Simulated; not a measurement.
# IrRu (P-6m2): settings compared, part 2 of 2

Earlier steps stand in the parts before.

## 4. Band structure, HSEsol

File input:

```
crystal:
  lattice:
    - [2.724911084, 0.0, 0.0]
    - [-1.362455542, 2.3598422218, 0.0]
    - [0.0, 0.0, 4.3306976446]
  atoms:
    - { symbol: Ir, position: [0.0, 0.0, 0.5] }
    - { symbol: Ru, position: [0.6666666667, 0.3333333333, 0.0] }
hamiltonian:
  xc:
    exchange: hjs_pbesol
    correlation: pbesol
    exx: { coeff: 0.25, omega: 0.207 }
  pseudopotentials: { kind: paw }
kpoints:
  mp_grid: { grid: [6, 6, 3] }
  band_path:
    path:
      - [[0.0, 0.0, 0.0], [0.5, 0.0, 0.0], [0.3333333333, 0.3333333333, 0.0], [0.0, 0.0, 0.0], [0.0, 0.0, 0.5], [0.5, 0.0, 0.5], [0.3333333333, 0.3333333333, 0.5], [0.0, 0.0, 0.5]]
      - [[0.5, 0.0, 0.5], [0.5, 0.0, 0.0]]
      - [[0.3333333333, 0.3333333333, 0.0], [0.3333333333, 0.3333333333, 0.5]]
    npoints: 4
scf:
  occupations: { method: fermi_dirac, width: 0.05 }
  n_extra_bands: 6
output:
  forces: true
  stress: true
  eigenvalues: true
  fatbands: false
```

Potentials or basis: built-in PAW.

The log of the run:

```text
Warning: output.stress: scf.convergence.dr2_threshold = 1e-7 eV (the SCF's general default) is looser than the 2e-10 eV advised for a printed stress (1e-10 eV for each atom of the cell: 2). What an SCF threshold leaves in a stress goes as its square root, and in the free energy as the threshold itself, and one threshold admits the most on a small cell: of the crystals measured, under no hybrid functional and no lock of the moments, on runs that ended without the residual-converged pass, on stresses that held no estimate of that error, the worst erred by over 100 MPa in a component at 1e-7 eV an atom and by under 5 at 1e-10. Set scf.convergence.dr2_threshold to 2e-10 eV or tighter. The threshold is an SCF's pass mark: one that does not reach it within its budget of iterations ends unconverged, or closes short of it on a stop that the run arms, and scf.convergence.dr2_threshold's page says what that costs each kind of run
Warning: output.stress: scf.exx.energy_threshold = 1e-6 eV is looser than the 2e-8 eV advised for a stress under a hybrid functional (1e-8 eV for each atom of the cell: 2). Every SCF of the exchange loop can meet its threshold on dr2 while the loop round them stops early: no threshold on dr2 bounds what that leaves in the stress. Set scf.exx.energy_threshold to 2e-8 eV or tighter. The threshold is the loop's pass mark: a loop that does not reach it within its budget of cycles ends unconverged, and scf.exx.energy_threshold's page has the law
scf.n_extra_bands = 6 over 17 filled bands (N_el = 33.0): the run solves 23 bands
GPUs: using 1 of 1 available (devices: 1).
Engine: dft, x86_64-unknown-linux-gnu
Pseudopotentials: kind: paw
Pseudopotential: Ir, paw, valence charge 17, recommended cutoff 420 eV (normal), Ir.paw
Pseudopotential: Ru, paw, valence charge 16, recommended cutoff 420 eV (normal), Ru.paw
Functional definition: unnamed
  parameter a_1 = 0.25
  parameter omega_1 = 0.207/angstrom
  exchange = pbe_x(mu = 0.12345679012345678) + (-a_1)*hjs_pbesol_x_sr(omega_1) + a_1*exact_x_sr(omega_1)
  correlation = pbe_c(beta = 0.046)
device memory: the entry about to start is reckoned to put 0.5 GiB on a device that reports 43.4 GiB free (of which the cap on the GPU budget leaves the run 18.0 GiB)
GPU FFT provider: cuFFT
GPU libraries: cuBLAS 13.8.2, cuFFT 12.4.0, cuSOLVER 12.3.4
Crystal: 2 atoms, lattice volume = 27.848 Å³
Basis set: ecut = 420 eV, 549 PW (Γ), exchange–correlation on 40×40×60 points (8 copies of the dense FFT grid, shifted against one another)
Bands: 23, of which v1, the nominal top of the filled ones, is band 17 counted from 1 (16 counted from 0)
Symmetry: 12 space group operations
Space group: P-6m2 (ITA 187), of the structure as read, at distance tolerance 3.0e-5 Å
k-points: 14 of 108 (time reversal used)
Non-local potential: Ir, projectors of the file, l = 0: 3, l = 1: 2, l = 2: 2, l = 3: 1
Non-local potential: Ru, projectors of the file, l = 0: 3, l = 1: 2, l = 2: 2, l = 3: 1
PAW form: soft (Blöchl's): semilocal exchange-correlation on the pseudo side does not see the compensation charge
PAW frozen core: Ir, regenerated for the run's functional, and the local potential with it (the file was generated under x = pbe(κ = 0.804, μ = 0.2195149727645171), c = pbe(β = 0.06672455060314922))
[... 62 lines left out ...]
Stability not checked: this state was not tested for a lower state beside it, because the functional holds exact exchange (a hybrid, or Hartree-Fock), whose exchange loop this test does not read (fock_operator; see scf.lower_state_search)
Free energy (F): -17670.792992 eV
Frozen-core exchange: fock
Harris-Foulkes:  -17670.792992 eV  (|F-HF|=9.20e-10)
Internal energy: -17670.767975 eV  (E = F + TS)
E sigma→0 (E₀):  -17670.780484 eV
Entropy (-TS):   -0.025016 eV (-12.508 meV/atom)
Fermi energy:    24.309476 eV
--- Per-component energies (eV) ---
  E_band       = -217.437273
  E_kinetic    = 1135.955394
  E_local      = -2330.800838  (includes V_loc(G=0)·N_el)
  E_nonlocal   = 420.110748
  E_hartree    = 811.630470
  E_xc         = -364.108798
  E_vxc        = -426.256998  (∫ρ·V_xc dr)
  E_exx        = -111.372947  (= α·E_x^exact, valence–valence)
  E_paw        = -12522.281084  (= ΣΔE_a)
  E_vpaw       = -416.960503  (= ΣTr[D̂ρ^β])
  E_aug_tail   = -0.000132  (compensation charges beyond the density's cutoff)
  E_ewald      = -4707.592971
  E_core_change = -2.307818  (= ΣΔE_core)
  E_smearing   = -0.025016  (= −TS)
  E_closure    = -0.000000  (closes the sum)
  Σ components = -17670.792992   (vs F -17670.792992, Δ=-3.64e-12)
--- Forces (eV/Å), atoms counted from 1 ---
  atom   1  Ir    -0.00000000     0.00000000     0.00000000
  atom   2  Ru     0.00000000    -0.00000000    -0.00000000
  max |Σ_I F_I| component: 3.70e-17 eV/Å
--- Stress (GPa, compression-positive) ---
      -12.550823      -0.000000      -0.000000
       -0.000000     -12.550823       0.000000
       -0.000000       0.000000     -17.958124
  P = ⅓ Tr σ = -14.3533 GPa (-143.533 kbar)
--- Band table (eV; the first three rows and the last of 14) ---
  k-point 0: bands = ["-72.9006", "-53.4529", "-28.5070", "-28.0268", "-28.0268", "-22.0301", "-21.5779", "-21.5779", "13.2042", "16.2400", "20.0857", "20.0857", "20.5444", "21.3434", "21.3434", "21.6681", "21.6681", "24.4667", "25.1839", "25.1839", "34.1603", "39.3322", "41.8025"]
  k-point 1: bands = ["-72.9006", "-53.4539", "-28.4744", "-28.0265", "-28.0265", "-22.0828", "-21.5798", "-21.5798", "14.2428", "16.7067", "19.7814", "19.7814", "19.9990", "20.6426", "20.6426", "21.4341", "23.1933", "23.1933", "24.9293", "24.9293", "38.4833", "38.5426", "40.4934"]
  k-point 2: bands = ["-72.8879", "-53.4248", "-28.4735", "-28.2053", "-28.0710", "-22.0132", "-21.7902", "-21.6281", "14.3437", "16.9848", "19.1606", "20.2395", "20.7495", "21.0849", "21.1035", "21.7358", "22.0678", "22.2793", "25.4986", "29.3699", "33.9750", "40.6569", "42.5807"]
  k-point 13: bands = ["-72.8427", "-53.3250", "-28.5305", "-28.5192", "-28.3711", "-22.1542", "-22.1412", "-21.9413", "17.8569", "17.8807", "17.9465", "18.9850", "19.7032", "20.6123", "21.9419", "23.0111", "25.0826", "25.2650", "31.2788", "32.4617", "33.8891", "35.1544", "36.8776"]
```

bands.tsv:

```text
# k_distance	band_0	band_1	band_2	band_3	band_4	band_5	band_6	band_7	band_8	band_9	band_10	band_11	band_12	band_13	band_14	band_15	band_16	band_17	band_18	band_19	band_20	band_21	band_22
[... 57 lines left out ...]
9.087768	-97.152215	-77.634610	-52.836395	-52.830235	-52.676519	-46.462196	-46.456938	-46.256394	-6.823419	-6.329562	-6.223452	-5.299083	-4.626603	-3.768301	-2.286438	-0.565358	0.742417	0.868149	6.330740	7.830593	8.721506	11.962139	13.153667
9.269124	-97.152154	-77.634484	-52.841410	-52.828108	-52.682216	-46.464285	-46.448091	-46.248499	-6.469351	-6.418507	-6.251407	-5.367676	-4.596724	-3.667379	-2.392087	-1.610050	0.779661	0.987663	7.346750	8.312849	10.000630	10.306607	12.257579
9.450480	-97.152132	-77.634434	-52.843495	-52.827240	-52.684587	-46.465138	-46.444434	-46.245239	-6.526049	-6.495038	-5.717893	-5.659124	-4.582151	-3.624743	-2.367006	-2.116420	0.783176	1.029120	8.425960	8.580834	9.026738	11.028009	11.383715
```

Wall time 27 s (1 × NVIDIA H100 80GB HBM3 with 2 threads of AMD EPYC 7R13 (Zen 3), shared host); peak memory 1.8 GiB.

What came out:

```
Free energy            : -17670.7930 eV
Pressure               : -14.4 GPa
Band gap on the k mesh : none (metal or under the smearing width)
```

Levels at the corners of the path, in eV from the Fermi level:
| point | band 12 | band 13 | band 14 | band 15 | band 16 | band 17 | band 18 | band 19 | band 20 | band 21 |
| --- | --- | --- | --- | --- | --- | --- | --- | --- | --- | --- |
| Γ | -4.22 | -3.77 | -2.97 | -2.97 | -2.64 | -2.64 | 0.16 | 0.87 | 0.87 | 9.85 |
| M | -4.50 | -3.35 | -3.10 | -2.68 | 1.06 | 1.62 | 1.68 | 3.88 | 5.75 | 10.35 |
| K | -5.34 | -4.65 | -3.91 | -2.11 | 0.61 | 0.65 | 1.05 | 5.52 | 7.04 | 7.37 |
| Γ | -4.22 | -3.77 | -2.97 | -2.97 | -2.64 | -2.64 | 0.16 | 0.87 | 0.87 | 9.85 |
| A | -4.56 | -4.56 | -3.87 | -3.87 | -3.85 | -0.26 | -0.26 | 0.08 | 0.08 | 14.49 |
| L | -5.83 | -2.49 | -1.83 | -0.63 | -0.15 | 1.27 | 1.60 | 2.72 | 3.24 | 8.95 |
| H | -5.66 | -4.58 | -3.62 | -2.37 | -2.12 | 0.78 | 1.03 | 8.43 | 8.58 | 9.03 |
| A | -4.56 | -4.56 | -3.87 | -3.87 | -3.85 | -0.26 | -0.26 | 0.08 | 0.08 | 14.49 |
| L | -5.83 | -2.49 | -1.83 | -0.63 | -0.15 | 1.27 | 1.60 | 2.72 | 3.24 | 8.95 |
| M | -4.50 | -3.35 | -3.10 | -2.68 | 1.06 | 1.62 | 1.68 | 3.88 | 5.75 | 10.35 |
| K | -5.34 | -4.65 | -3.91 | -2.11 | 0.61 | 0.65 | 1.05 | 5.52 | 7.04 | 7.37 |
| H | -5.66 | -4.58 | -3.62 | -2.37 | -2.12 | 0.78 | 1.03 | 8.43 | 8.58 | 9.03 |

Caveat: the k mesh is coarse (spacing up to 0.48 Å⁻¹), so the values aren't converged, least of all with exact exchange; spin-orbit coupling is left out, which moves the levels of the heavy elements; the PAW data sets come from PBE, with cores solved anew for the run's functional, which leaves a small shift of forces and pressure; the thresholds are loose for stress.

## 5. Summary

| level | gap on the mesh (eV) | pressure (GPa) |
| --- | --- | --- |
| HSE06 | none | -7.6 |
| HSE03 | none | -6.5 |
| HSEsol | none | -14.4 |

Alike in all rows: task band structure; potentials or basis built-in PAW; no spin polarisation; cell as given; k mesh 6 × 6 × 3; cutoff (eV) 420; smearing fermi-dirac 0.05 eV; the mesh is coarse, so values aren't converged.

Caveats: all runs use coarse meshes; spin-orbit coupling is left out, which moves the levels of the heavy elements; the PAW data sets come from PBE, with cores solved anew for the run's functional, which leaves a small shift of forces and pressure; the thresholds are loose for stress.

Absolute energies hang on the potentials; compare differences alone.
